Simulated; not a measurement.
# C3H9NOS2W: one molecule under many settings, part 2 of 2

Gaussian basis; the settings change from run to run.

### 6 PBE0-DH/def2-TZVPD

Options: charge +1, multiplicity 2.

The input, in.yaml:

```yaml
crystal:
  periodic: [false, false, false]
  atoms:
    - {symbol: C, position_ang: [0.046825, -3.017627, -1.206899]}
    - {symbol: O, position_ang: [0.138871, -1.773026, -0.558735]}
    - {symbol: W, position_ang: [-0.557017, -0.075449, -0.884397]}
    - {symbol: S, position_ang: [-2.690394, -0.189137, -0.884190]}
    - {symbol: S, position_ang: [0.156015, 0.621704, -2.773334]}
    - {symbol: N, position_ang: [0.054466, 1.072545, 0.529186]}
    - {symbol: C, position_ang: [1.266838, 1.868923, 0.464996]}
    - {symbol: C, position_ang: [-0.672658, 1.277867, 1.769332]}
    - {symbol: H, position_ang: [0.449130, -2.948055, -2.221917]}
    - {symbol: H, position_ang: [-0.996321, -3.343812, -1.256692]}
    - {symbol: H, position_ang: [0.626928, -3.747120, -0.637696]}
    - {symbol: H, position_ang: [1.024212, 2.935488, 0.543969]}
    - {symbol: H, position_ang: [1.793735, 1.701019, -0.471690]}
    - {symbol: H, position_ang: [1.932111, 1.606001, 1.295704]}
    - {symbol: H, position_ang: [-0.955653, 2.332294, 1.872883]}
    - {symbol: H, position_ang: [-1.576038, 0.672312, 1.796387]}
    - {symbol: H, position_ang: [-0.041031, 1.006052, 2.623102]}
basis:
  gaussian: {orbitals: def2-TZVPD}
total_charge: 1
magnetization: {spin_polarized: true, initial_magnetization: 1}
hamiltonian: {xc: {name: PBE0-DH}}
output: {forces: true}
```

The run is started by

```console
dft run in.yaml --threads 4 --pin off --events-out ev --progress --plain --max-ram 66560MiB --backend cuda --devices 0, --max-vram 37GiB
```

What it wrote, cut to the lines that bear on the results:

```text
Functional definition: PBE0-DH
  name "PBE0-DH"
  cite "Brémond & Adamo, J. Chem. Phys. 135, 024106 (2011) doi:10.1063/1.3604569"
  cite "Perdew, Burke & Ernzerhof, Phys. Rev. Lett. 77, 3865 (1996) doi:10.1103/PhysRevLett.77.3865"
[...]
2808 factors; integrals over basis functions are off by at most 1.0e-3 eV
[...]
mean field -30265.19942127 eV, -1112.2255642426 hartree, gradient 5.8e-6 eV, S^2 0.852987; 7 other end points of the search recorded, 0 dependent functions left out
15 core orbitals not correlated: weight in the atoms' cores, before any rotation towards them, 1.000 or more for the frozen orbitals, at most 0.000 for the correlated occupied ones
reference -30265.19945712 eV, -1112.2255655600 hartree; 29, 28 occupied and 360, 361 virtual orbitals, 2808 factors
second order -59.30896787 eV of doubles, -0.00000000 eV of singles
[...]
Atom 7 at    -0.672658     1.277867     1.769332 Å, force    -0.187505     0.030390     0.258412 eV/Å
Atom 8 at     0.449130    -2.948055    -2.221917 Å, force    -0.042355     0.022689     0.166329 eV/Å
Atom 9 at    -0.996321    -3.343812    -1.256692 Å, force     0.151531     0.075239     0.036618 eV/Å
Atom 10 at     0.626928    -3.747120    -0.637696 Å, force    -0.090961     0.179507    -0.061800 eV/Å
Atom 11 at     1.024212     2.935488     0.543969 Å, force    -0.024067    -0.194136    -0.030781 eV/Å
Atom 12 at     1.793735     1.701019    -0.471690 Å, force     0.040260     0.032347     0.072846 eV/Å
Atom 13 at     1.932111     1.606001     1.295704 Å, force    -0.142260    -0.026710    -0.150166 eV/Å
Atom 14 at    -0.955653     2.332294     1.872883 Å, force     0.056129    -0.168812    -0.087191 eV/Å
Atom 15 at    -1.576038     0.672312     1.796387 Å, force     0.034754     0.028015     0.074725 eV/Å
Atom 16 at    -0.041031     1.006052     2.623102 Å, force    -0.080074    -0.007298    -0.192509 eV/Å
Dipole moment:     0.168316     0.064433     0.292276 e Å
```

Wall time 51 s (1 × H100 (card shared with other runs) with 4 threads of AMD EPYC 7R13, shared host); peak host memory 3.6 GiB.

Largest force 2.754 eV/Å, ⟨S²⟩ 0.853. The spin excess of 0.10 shows a contaminated determinant.

### 7 PBE-QIDH/def2-mTZVPP

Set apart from the defaults: charge +1, multiplicity 2, atoms shaken by 0.08 Å, the search for lower states set to off.

The input, in.yaml:

```yaml
crystal:
  periodic: [false, false, false]
  atoms:
    - {symbol: C, position_ang: [-0.046165, -3.082300, -1.193883]}
    - {symbol: O, position_ang: [0.142691, -1.750261, -0.603832]}
    - {symbol: W, position_ang: [-0.484018, 0.035158, -0.760570]}
    - {symbol: S, position_ang: [-2.680212, -0.317830, -0.828940]}
    - {symbol: S, position_ang: [0.168235, 0.583530, -2.676841]}
    - {symbol: N, position_ang: [0.098783, 1.039421, 0.448252]}
    - {symbol: C, position_ang: [1.238865, 1.827863, 0.401546]}
    - {symbol: C, position_ang: [-0.744602, 1.316965, 1.841254]}
    - {symbol: H, position_ang: [0.396497, -2.881718, -2.223409]}
    - {symbol: H, position_ang: [-1.027740, -3.305120, -1.153294]}
    - {symbol: H, position_ang: [0.583347, -3.665742, -0.523103]}
    - {symbol: H, position_ang: [1.027564, 2.897752, 0.608545]}
    - {symbol: H, position_ang: [1.723730, 1.768800, -0.439452]}
    - {symbol: H, position_ang: [1.931183, 1.585519, 1.288587]}
    - {symbol: H, position_ang: [-1.051559, 2.373964, 1.921236]}
    - {symbol: H, position_ang: [-1.646691, 0.539356, 1.741442]}
    - {symbol: H, position_ang: [0.071310, 1.132398, 2.540200]}
basis:
  gaussian: {orbitals: def2-mTZVPP}
total_charge: 1
magnetization: {spin_polarized: true, initial_magnetization: 1}
hamiltonian: {xc: {name: PBE-QIDH}}
scf: {lower_state_search: off}
output: {forces: true}
```

The run is started by

```console
dft run in.yaml --threads 4 --pin off --events-out ev --progress --plain --max-ram 66560MiB --backend cpu
```

What it wrote, cut to the lines that bear on the results:

```text
Functional definition: PBE-QIDH
  name "PBE-QIDH"
  cite "Brémond, Sancho-García, Pérez-Jiménez & Adamo, J. Chem. Phys. 141, 031101 (2014) doi:10.1063/1.4890314"
  cite "Perdew, Burke & Ernzerhof, Phys. Rev. Lett. 77, 3865 (1996) doi:10.1103/PhysRevLett.77.3865"
[...]
2281 factors; integrals over basis functions are off by at most 1.1e-3 eV
[...]
mean field -30243.98151504 eV, -1111.4458205708 hartree, gradient 9.8e-6 eV, S^2 0.886903; 0 other end points of the search recorded, 0 dependent functions left out
15 core orbitals not correlated: weight in the atoms' cores, before any rotation towards them, 1.000 or more for the frozen orbitals, at most 0.000 for the correlated occupied ones
reference -30243.98152946 eV, -1111.4458211005 hartree; 29, 28 occupied and 196, 197 virtual orbitals, 2281 factors
second order -46.62558485 eV of doubles, -0.00000000 eV of singles
[...]
Atom 8 at     0.396497    -2.881718    -2.223409 Å, force    -0.835677    -1.280416     1.206678 eV/Å
Atom 9 at    -1.027740    -3.305120    -1.153294 Å, force    -3.273217    -0.903464    -0.157134 eV/Å
Atom 10 at     0.583347    -3.665742    -0.523103 Å, force    -0.236633    -0.539059    -0.678021 eV/Å
Atom 11 at     1.027564     2.897752     0.608545 Å, force    -0.301612    -0.534524    -0.435055 eV/Å
Atom 12 at     1.723730     1.768800    -0.439452 Å, force     2.809334    -0.512591    -4.685024 eV/Å
Atom 13 at     1.931183     1.585519     1.288587 Å, force    -0.820331    -0.078282    -1.473779 eV/Å
Atom 14 at    -1.051559     2.373964     1.921236 Å, force    -0.010531    -0.649201    -0.661248 eV/Å
Atom 15 at    -1.646691     0.539356     1.741442 Å, force     2.204675     2.041383     1.040260 eV/Å
Atom 16 at     0.071310     1.132398     2.540200 Å, force    -0.735545    -0.504210     0.384314 eV/Å
Dipole moment:     0.152397     0.190496     0.764163 e Å
Checks for a lower state left out: starts, cluster_reference, orbital_swaps, neighbouring_geometries, increment
```

Run time: 68 s. Hardware: 4 threads of AMD EPYC 7R13, shared host; peak memory 1.6 GiB.

Largest force 12.678 eV/Å, ⟨S²⟩ 0.887. The spin excess of 0.14 shows a contaminated determinant.

### 8 wB97/def2-mTZVPP

Set apart from the defaults: a point charge of -1.00 e beside it.

The input, in.yaml:

```yaml
crystal:
  periodic: [false, false, false]
  atoms:
    - {symbol: C, position_ang: [0.046825, -3.017627, -1.206899]}
    - {symbol: O, position_ang: [0.138871, -1.773026, -0.558735]}
    - {symbol: W, position_ang: [-0.557017, -0.075449, -0.884397]}
    - {symbol: S, position_ang: [-2.690394, -0.189137, -0.884190]}
    - {symbol: S, position_ang: [0.156015, 0.621704, -2.773334]}
    - {symbol: N, position_ang: [0.054466, 1.072545, 0.529186]}
    - {symbol: C, position_ang: [1.266838, 1.868923, 0.464996]}
    - {symbol: C, position_ang: [-0.672658, 1.277867, 1.769332]}
    - {symbol: H, position_ang: [0.449130, -2.948055, -2.221917]}
    - {symbol: H, position_ang: [-0.996321, -3.343812, -1.256692]}
    - {symbol: H, position_ang: [0.626928, -3.747120, -0.637696]}
    - {symbol: H, position_ang: [1.024212, 2.935488, 0.543969]}
    - {symbol: H, position_ang: [1.793735, 1.701019, -0.471690]}
    - {symbol: H, position_ang: [1.932111, 1.606001, 1.295704]}
    - {symbol: H, position_ang: [-0.955653, 2.332294, 1.872883]}
    - {symbol: H, position_ang: [-1.576038, 0.672312, 1.796387]}
    - {symbol: H, position_ang: [-0.041031, 1.006052, 2.623102]}
basis:
  gaussian: {orbitals: def2-mTZVPP, point_charges: [{charge: -1.00, position_ang: [5.583, -0.296, 0.590]}]}
hamiltonian: {xc: {name: wB97}}
output: {forces: true}
```

The command is unchanged.

What it wrote, cut to the lines that bear on the results:

```text
Functional definition: wB97
  name "wB97"
  cite "Chai & Head-Gordon, J. Chem. Phys. 128, 084106 (2008) doi:10.1063/1.2834918"
  cite "Becke, J. Chem. Phys. 107, 8554 (1997) doi:10.1063/1.475007"
[...]
  # The coefficients of nought are those of the uniform gas.
[...]
      + integral(e_c_pw_opposite_spin*poly(b97_u_opposite, 1, cos1, cos2, cos3, cos4))
2217 factors; their error is unknown
777 factors; integrals over basis functions are off by at most 2.0e-5 eV
[...]
mean field -30295.93739833 eV, -1113.3551640646 hartree, gradient 3.2e-5 eV, S^2 0.000000; 0 other end points of the search recorded, 0 dependent functions left out
[...]
reference -30295.93738588 eV, -1113.3551636072 hartree; 44, 44 occupied and 196, 196 virtual orbitals, 2217 factors
Total energy: -30295.93738588 eV, -1113.3551636072 hartree
[...]
Atom 7 at    -0.672658     1.277867     1.769332 Å, force    -0.045922     0.006828     0.188324 eV/Å
Atom 8 at     0.449130    -2.948055    -2.221917 Å, force     0.051292     0.022907    -0.050526 eV/Å
Atom 9 at    -0.996321    -3.343812    -1.256692 Å, force    -0.108196     0.000998     0.007549 eV/Å
Atom 10 at     0.626928    -3.747120    -0.637696 Å, force     0.055331    -0.010892     0.019666 eV/Å
Atom 11 at     1.024212     2.935488     0.543969 Å, force    -0.092219     0.051173    -0.010765 eV/Å
Atom 12 at     1.793735     1.701019    -0.471690 Å, force     0.125588    -0.046648     0.014365 eV/Å
Atom 13 at     1.932111     1.606001     1.295704 Å, force     0.064917    -0.072564    -0.090688 eV/Å
Atom 14 at    -0.955653     2.332294     1.872883 Å, force    -0.003125     0.063095    -0.018598 eV/Å
Atom 15 at    -1.576038     0.672312     1.796387 Å, force    -0.091769    -0.052653     0.016271 eV/Å
Atom 16 at    -0.041031     1.006052     2.623102 Å, force     0.044549    -0.015430     0.005090 eV/Å
Dipole moment:     0.861093    -0.075033     0.761303 e Å
```

Run time: 11 s. Hardware: 4 threads of AMD EPYC 7R13, shared host; peak memory 0.88 GiB.

Largest force 0.496 eV/Å, dipole 5.53 D.

### 9 B3LYP/def2-SVP

Set apart from the defaults: D3(BJ) dispersion, high accuracy.

Changes to in.yaml since step 8:

```diff
@@ -21,4 +21,4 @@
 basis:
-  gaussian: {orbitals: def2-mTZVPP, point_charges: [{charge: -1.00, position_ang: [5.583, -0.296, 0.590]}]}
-hamiltonian: {xc: {name: wB97}}
-output: {forces: true}
+  gaussian: {orbitals: def2-SVP}
+hamiltonian: {xc: {name: B3LYP}, dispersion: d3bj}
+accuracy: high
```

Same command.

What it wrote, cut to the lines that bear on the results:

```text
Functional definition: B3LYP
  name "B3LYP"
  cite "Stephens, Devlin, Chabalowski & Frisch, J. Phys. Chem. 98, 11623 (1994) doi:10.1021/j100096a001"
  cite "Becke, Phys. Rev. A 38, 3098 (1988) doi:10.1103/PhysRevA.38.3098"
  cite "Lee, Yang & Parr, Phys. Rev. B 37, 785 (1988) doi:10.1103/PhysRevB.37.785"
  cite "Vosko, Wilk & Nusair, Can. J. Phys. 58, 1200 (1980) doi:10.1139/p80-159"
[...]
4419 factors; integrals over basis functions are off by at most 7.0e-8 eV
[...]
mean field -30285.39885294 eV, -1112.9678796650 hartree, gradient 3.7e-8 eV, S^2 0.000000; 0 other end points of the search recorded, 0 dependent functions left out
reference -30285.39891129 eV, -1112.9678818093 hartree; 44, 44 occupied and 139, 139 virtual orbitals, 4419 factors
Total energy: -30286.41996759 eV, -1113.0054049363 hartree
```

Run time: 12 s. Hardware: 4 threads of AMD EPYC 7R13, shared host; peak memory 1.4 GiB.

### 10 The runs in one table

```csv
level,charge,multiplicity,geometry,functions,energy (eV),time
B97M-V/def2-mTZVP,0,1,relaxed,207,-30291.479,12 s
wPBEh/def2-SVPD,0,1,scaled,264,-30251.400,13 s
PBEsol/def2-SVP,0,1,relaxed,183,-30204.289,5.5 s
revPBE0/def2-TZVPD,0,1,relaxed,404,-30294.245,9 s
PBE0-DH/def2-TZVPD,1,2,relaxed,404,-30272.613,51 s
PBE-QIDH/def2-mTZVPP,1,2,shaken,240,-30259.523,68 s
wB97/def2-mTZVPP,0,1,"relaxed, point charge",240,-30295.937,11 s
B3LYP/def2-SVP,0,1,relaxed,183,-30286.420,12 s
```

### 11 What came out

The summary covers parts 1 to 2.

| quantity | value |
| --- | --- |
| runs | 8 |
| quickest | PBEsol/def2-SVP, 5.5 s |
| slowest | PBE-QIDH/def2-mTZVPP, 68 s |
| spread of total energies, same state and geometry | 90.0 eV |

What this shows: PBE-QIDH/def2-mTZVPP took 12 times as long as PBEsol/def2-SVP. The jobs differ in tasks and options as well as level. Total energies at one charge and spin differ by 90 eV between levels, so only differences within one level mean anything.
